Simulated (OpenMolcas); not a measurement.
# Re⁴⁺ among point charges: CASSCF and CASPT2 levels and susceptibility, part 2 of 2

Aim: the splitting of the states of Re⁴⁺ in the field of 4 point charges, its lowest levels with spin-orbit coupling and its magnetic susceptibility.

OpenMolcas 26.06; ANO-RCC-VDZP, DKH2, active space 3 electrons in 5 orbitals (5d), orbitals: per spin and parity. Surroundings: 4 point charges of -2 e arranged as a tetrahedron (Td), 2.07 Å from the ion. Earlier steps stand in the parts before.

### 6 CASPT2: IPEA 0.25, imaginary shift 0.1 (closed shells correlated: 4f 5s 5p)

a.inp

```
>>> COPY JOB001 $Project.JobIph
&CASPT2
Multistate=10 1 2 3 4 5 6 7 8 9 10
NoMult
Frozen=23
IPEA=0.25
Imaginary=0.1
MaxIter=60
WThr=0.0 0.3 0.05
PrWF=0.5
NoMix
>>> COPY JOB002 $Project.JobIph
&CASPT2
Multistate=40 1 2 3 4 5 6 7 8 9 10 11 12 13 14 15 16 17 18 19 20 21 22
23 24 25 26 27 28 29 30 31 32 33 34 35 36 37 38 39 40
NoMult
Frozen=23
IPEA=0.25
Imaginary=0.1
MaxIter=60
WThr=0.0 0.3 0.05
PrWF=0.5
NoMix
```

Started as:

```
$ OMP_NUM_THREADS=1 MOLCAS_MEM=1689 MOLCAS_PROJECT=a pymolcas a.inp > a.log
```

The log of the run:

```text
Orbital specifications:
      -----------------------

      Symmetry species                           1
                                                 a
      Frozen orbitals                           23
      Inactive orbitals                         11
      Active orbitals                            5
      Secondary orbitals                        29
      Deleted orbitals                           0
      Number of basis functions                 68
Type of calculation                        SS-CASPT2
      Fock operator                              state-specific
      IPEA shift                                 0.25
      Real shift                                 0.00
      Imaginary shift                            0.10
      The input orbitals will be transformed to quasi-canonical
Reference energy:      -16681.5489496490
      E2 (Non-variational):      -0.7343105170
      Shift correction:          -0.0000996436
      E2 (Variational):          -0.7344101606
      Total energy:          -16682.2833598096
      Residual norm:              0.0000001330
      Reference weight:           0.93178
      Contributions to the CASPT2 correlation energy
      Active & Virtual Only:         -0.0093045640
      One Inactive Excited:          -0.1211273692
      Two Inactive Excited:          -0.6038785837
Reference energy:      -16681.5489496490
      E2 (Non-variational):      -0.7344395942
      Shift correction:          -0.0001000017
      E2 (Variational):          -0.7345395959
      Total energy:          -16682.2834892448
      Residual norm:              0.0000001399
      Reference weight:           0.93172
      Contributions to the CASPT2 correlation energy
      Active & Virtual Only:         -0.0093574671
      One Inactive Excited:          -0.1211713966
      Two Inactive Excited:          -0.6039107305
::    CASPT2 Root  1     Total energy: -16682.28335981
::    CASPT2 Root  2     Total energy: -16682.28348924
::    CASPT2 Root  3     Total energy: -16682.28332479
::    CASPT2 Root  4     Total energy: -16682.26743483
::    CASPT2 Root  5     Total energy: -16682.26743210
::    CASPT2 Root  6     Total energy: -16682.26733414
::    CASPT2 Root  7     Total energy: -16682.24898280
::    CASPT2 Root  8     Total energy: -16682.22293038
::    CASPT2 Root  9     Total energy: -16682.22284049
::    CASPT2 Root 10     Total energy: -16682.22280284
Orbital specifications:
      -----------------------

      Symmetry species                           1
                                                 a
      Frozen orbitals                           23
      Inactive orbitals                         11
      Active orbitals                            5
      Secondary orbitals                        29
      Deleted orbitals                           0
      Number of basis functions                 68
Type of calculation                        SS-CASPT2
      Fock operator                              state-specific
      IPEA shift                                 0.25
      Real shift                                 0.00
      Imaginary shift                            0.10
      The input orbitals will be transformed to quasi-canonical
Reference energy:      -16681.4968655915
      E2 (Non-variational):      -0.7360487822
      Shift correction:          -0.0001210226
      E2 (Variational):          -0.7361698048
      Total energy:          -16682.2330353963
      Residual norm:              0.0000009176
      Reference weight:           0.93072
      Contributions to the CASPT2 correlation energy
      Active & Virtual Only:         -0.0121375225
      One Inactive Excited:          -0.1186567451
      Two Inactive Excited:          -0.6052545146
Reference energy:      -16681.4968655915
      E2 (Non-variational):      -0.7359879823
      Shift correction:          -0.0001157372
      E2 (Variational):          -0.7361037195
      Total energy:          -16682.2329693110
      Residual norm:              0.0000008993
      Reference weight:           0.93089
      Contributions to the CASPT2 correlation energy
      Active & Virtual Only:         -0.0120759893
      One Inactive Excited:          -0.1186575702
      Two Inactive Excited:          -0.6052544228
::    CASPT2 Root  1     Total energy: -16682.23303540
::    CASPT2 Root  2     Total energy: -16682.23296931
::    CASPT2 Root  3     Total energy: -16682.22248325
::    CASPT2 Root  4     Total energy: -16682.22251064
::    CASPT2 Root  5     Total energy: -16682.22247864
::    CASPT2 Root  6     Total energy: -16682.22400375
::    CASPT2 Root  7     Total energy: -16682.22395314
::    CASPT2 Root  8     Total energy: -16682.22402637
::    CASPT2 Root  9     Total energy: -16682.21438174
::    CASPT2 Root 10     Total energy: -16682.21309559
::    CASPT2 Root 11     Total energy: -16682.21297641
::    CASPT2 Root 12     Total energy: -16682.21317186
::    CASPT2 Root 13     Total energy: -16682.19989316
::    CASPT2 Root 14     Total energy: -16682.19988303
::    CASPT2 Root 15     Total energy: -16682.19991840
::    CASPT2 Root 16     Total energy: -16682.19713112
::    CASPT2 Root 17     Total energy: -16682.19744830
::    CASPT2 Root 18     Total energy: -16682.19726833
::    CASPT2 Root 19     Total energy: -16682.19291328
::    CASPT2 Root 20     Total energy: -16682.19274697
::    CASPT2 Root 21     Total energy: -16682.18469720
::    CASPT2 Root 22     Total energy: -16682.18472544
::    CASPT2 Root 23     Total energy: -16682.18463916
::    CASPT2 Root 24     Total energy: -16682.18705208
::    CASPT2 Root 25     Total energy: -16682.18720533
::    CASPT2 Root 26     Total energy: -16682.18711068
::    CASPT2 Root 27     Total energy: -16682.18555308
::    CASPT2 Root 28     Total energy: -16682.18552006
::    CASPT2 Root 29     Total energy: -16682.15274171
::    CASPT2 Root 30     Total energy: -16682.15280897
```

This run took 15 s in all on 1 thread of Arm Neoverse V2, shared host.

SS-CASPT2: lowest energy less the reference's lowest, -0.7344 hartree; reference weights 0.920 to 0.932.

States without spin-orbit coupling:

```
state  degeneracy  E (cm-1)  free-ion L (%)
  4T1           3         0          F (99)
  4T2           3      3510         F (100)
  4A2           1      7552         F (100)
   2E           2     11059          G (58)
  2T2           3     13036          G (87)
  4T1           3     13286          P (99)
  2T1           3     13366          G (71)
  2A1           1     15146         G (100)
  2T1           3     15431          P (66)
  2T2           3     18325          H (71)
  2T1           3     18899          H (77)
   2E           2     19876          H (68)
  2T2           3     21129          D (74)
   2E           2     21477          D (61)
  2T1           3     21663          H (62)
  2T2           3     28669          F (97)
  2T1           3     28913          F (95)
  2A2           1     29268         F (100)
  2T2           3     44915          D (97)
   2E           2     45088         D (100)
```

With spin-orbit coupling:

| E (cm-1) | Degeneracy | Label | 2S+1 | g |
| --- | --- | --- | --- | --- |
| 0 | 4 | Γ8 | 4 |  |
| 4520 | 2 | Γ7 | 4 | 1.99 1.99 1.99 |
| 6260 | 4 | Γ8 | 4 |  |
| 10050 | 4 | Γ8 | 4 |  |
| 10300 | 2 | Γ6 | 4 | 0.32 0.32 0.32 |
| 10430 | 2 | Γ7 | 4 | 3.72 3.72 3.72 |
| 12540 | 2 | Γ6 | 4 | 2.07 2.07 2.07 |
| 12660 | 4 | Γ8 | 4 |  |
| 14680 | 4 | Γ8 | 4 |  |
| 15260 | 4 | Γ8 | 2 |  |
| 15920 | 2 | Γ6 | 4 | 2.14 2.14 2.14 |
| 20250 | 4 | Γ8 | 2 |  |
| 20380 | 2 | Γ7 | 2 | 2.71 2.71 2.71 |
| 20950 | 2 | Γ6 | 2 | 0.40 0.40 0.40 |
| 21770 | 4 | Γ8 | 2 |  |
| 22480 | 2 | Γ6 | 2 | 1.18 1.18 1.18 |
| 22940 | 2 | Γ7 | 4 | 2.54 2.54 2.54 |
| 23030 | 4 | Γ8 | 4 |  |
| 24140 | 4 | Γ8 | 2 |  |
| 26800 | 4 | Γ8 | 2 |  |
| 27000 | 2 | Γ6 | 2 | 1.24 1.24 1.24 |
| 28730 | 4 | Γ8 | 2 |  |
| 29480 | 2 | Γ6 | 2 | 3.45 3.45 3.45 |
| 29830 | 4 | Γ8 | 2 |  |

Powder χT (cm³ K/mol): 0.09 at 2 K, 0.09 at 5 K, 0.09 at 10 K, 0.09 at 20 K, 0.10 at 50 K, 0.10 at 100 K, 0.11 at 150 K, 0.11 at 200 K, 0.12 at 250 K, 0.12 at 300 K.

A ligand-field fit to the states below 45000 cm-1 gives 10Dq = -3954 cm-1, B = 693 cm-1 and C = 3131 cm-1 (C/B = 4.51), with a deviation of 354 cm-1.

### 7 The methods side by side

A. CASSCF
B. SS-CASPT2, IPEA 0.25, imaginary shift 0.1 (closed shells correlated: 4f 5s 5p)

```csv
method,ground state,first state of that spin (cm-1),first gap with spin-orbit (cm-1),χT at 300 K
A,4T1,4T2 3385,4392.3,0.12
B,4T1,4T2 3510,4517.6,0.12
```

### 8 Outcome

The summary covers parts 1 to 2.

```
                                            quantity                                                                           value
                                              method  SS-CASPT2, IPEA 0.25, imaginary shift 0.1 (closed shells correlated: 4f 5s 5p)
                              spin-free ground state                                                 4T1, 3-fold in its orbital part
first state of the same spin within the active space                                                                4T2 at 3510 cm⁻¹
                                        lowest level                                                                       4-fold Γ8
                                          next level                                                                     4517.6 cm⁻¹
                                         χT at 300 K                                                                  0.12 cm³ K/mol
                           effective moment at 300 K                                                                         0.98 μB
```

Cost by method:

```csv
method,time of its own steps,time with the reference
A. CASSCF,11 s,11 s
"B. SS-CASPT2, IPEA 0.25, imaginary shift 0.1, +4f 5s 5p",15 s,26 s
```

Times are of one thread on a shared host.

In words: The spin-free ground state (4T1) comes to 99 % from free-ion F terms and keeps the highest spin of the shell. χT at 300 K is 0.12, against 1.88 cm³ K/mol for the spin alone, so spin-orbit coupling lowers it. A ligand-field fit to the states below 45000 cm-1 gives 10Dq = -3954 cm-1, B = 693 cm-1 and C = 3131 cm-1 (C/B = 4.51), with a deviation of 354 cm-1. CASPT2 does not keep the components of a term degenerate, and the means are used. The field of point charges can differ much from that of real complexes. This is an electrostatic model: the charges have no orbitals.
